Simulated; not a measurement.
# BaTaO3 (Pm-3m): test of the smearing width, by script

Wanted for BaTaO3 (Pm-3m): a test of the smearing width.

All numbers are computed with an electronic-structure code through its Python package. Level of theory: DFT r2SCAN, plane waves, PAW.

## (1) The structure

Symmetry: Pm-3m, No. 221, cubic system. The conventional cell has a = 4.131 Å, b = 4.131 Å, c = 4.131 Å, α = 90.00°, β = 90.00°, γ = 90.00°. Around Ba (site symmetry m-3m) lie 12 O at 2.92 Å. Ta (site symmetry m-3m) has 6 O at 2.07 Å as nearest neighbours. O (site symmetry 4/mmm) is surrounded by 2 Ta at 2.07 Å and 4 Ba at 2.92 Å.

The script holds or builds the structure itself.

## (2) Script

batao3.py

```python
'''How the energy of BaTaO3 depends on the smearing.'''

import dft as az
import matplotlib.pyplot as plt

K_DENSITY = 3.4
XC = 'r2SCAN'


def main() -> None:
    batao3 = (
        az.Lattice.cubic(4.130846)
        .space_group(221)
        .atom('Ba', (0.0, 0.0, 0.0))
        .atom('Ta', (0.5, 0.5, 0.5))
        .atom('O', (0.0, 0.5, 0.5))
    )

    model = (
        batao3.calculation()
        .kpoints(density=K_DENSITY)
        .functional(XC)
        .pseudopotentials('paw')
    )

    rows = []
    for value in [0.3, 0.2, 0.1, 0.05]:
        r = model.occupations('fermi_dirac', width=value).run(threads=1, pin='off').report
        rows.append((value, r['free_energy_ev'] / len(r['lattice']['sites']), r['n_iterations'], r['n_kpoints']))

    print('  width (eV)   F/atom (eV)    iterations      k-points')
    for row in rows:
        print(f'{str(row[0]):>12s}  {row[1]:12.5f}  {row[2]:12d}  {row[3]:12d}')

    # differences from the last row
    for row in rows[:-1]:
        shift = 1000 * (row[1] - rows[-1][1])
        print(f'{row[0]}: {shift:+.2f} meV/atom' + ('  (within 1 meV)' if abs(shift) < 1 else ''))
    plt.figure(figsize=(4.5, 3))
    plt.plot([str(row[0]) for row in rows], [1000 * (row[1] - rows[-1][1]) for row in rows], 'o-')
    plt.xlabel('width (eV)')
    plt.ylabel('F - F(last) (meV/atom)')
    plt.tight_layout()
    plt.savefig('smear.png', dpi=100)


if __name__ == '__main__':
    main()
```

## (3) The input behind the calls

The package turns the script's settings into the engine's input (first run):

```yaml
crystal:
  lattice:
    bravais: cubic
    a: 4.130846
  space_group: 221
  atoms:
    - { symbol: Ba, position: [0.0, 0.0, 0.0] }
    - { symbol: Ta, position: [0.5, 0.5, 0.5] }
    - { symbol: O, position: [0.0, 0.5, 0.5] }
kpoints:
  mp_grid:
    kspacing: 0.29411764705882354
hamiltonian:
  xc: r2scan
  pseudopotentials:
    kind: paw
scf:
  occupations:
    method: fermi_dirac
    width: 0.3
```

## (4) Launch

Command:

```sh
$ python batao3.py
```

Standard output:

```text
DeckWarning: basis.ecutwfc = 500 eV, auto-derived from the records' recommended cutoffs: set by Ba (their level for a meta-GGA)
  width (eV)   F/atom (eV)    iterations      k-points
         0.3   -3524.51896             7            20
         0.2   -3524.49895             7            20
         0.1   -3524.48610             8            20
        0.05   -3524.48247             8            20
0.3: -36.49 meV/atom
0.2: -16.48 meV/atom
0.1: -3.63 meV/atom
```

(Warnings from the package without file and line.)

Run time: 22 s. Hardware: 1 thread of Arm Neoverse V1, shared host; peak memory 0.57 GiB.

## (5) What changed from run to run

The engine's inputs for the other runs:

Run 2, against run 1:

```diff
@@ -20 +20 @@
-    width: 0.3
+    width: 0.2
```

Run 3, against run 1:

```diff
@@ -20 +20 @@
-    width: 0.3
+    width: 0.1
```

Run 4, against run 1:

```diff
@@ -20 +20 @@
-    width: 0.3
+    width: 0.05
```

## (6) Run by run

The 4 runs, in the order started:

```tsv
run	width (eV)	energy from run 4 (meV/atom)	the same at zero width (meV/atom)	SCF cycles	CPU time (s)
1	0.3	-36.49	-2.09	7	5.1
2	0.2	-16.48	-1.50	7	4.7
3	0.1	-3.63	-0.27	8	4.7
4	0.05	0.00	0.00	8	4.8
```

Energies are free energies F = E - TS of the smeared occupations. 

## (7) Outcome

| quantity | value |
| --- | --- |
| runs compared | 4 |
| last run but one, from the last | -3.63 meV/atom |
| within 5 meV/atom of the last run from | 0.1 |

In words: Going from 0.05 to 0.3 eV changes F by -36.5 meV an atom. With this scheme F falls roughly as the square of the width; the report's estimate for zero width (energy_sigma0_ev) moves by only -2.1 meV. Reading the output:
- The cell holds an odd number of electrons and is run without spin, so a magnetic state may lie lower.
- The mesh is modest for a metal, so energies can be off by several to tens of meV an atom and pressures by half a GPa or more; differences at equal mesh fare better.
- The smearing is wide enough that free energy and stress hold a thermal part of the electrons.
- The narrowest width needs the finest mesh, so the last row is no converged reference.
- Spin-orbit coupling, which matters for elements this heavy, is left out.
- This cell is a computed structure, which may not be the phase found in nature.
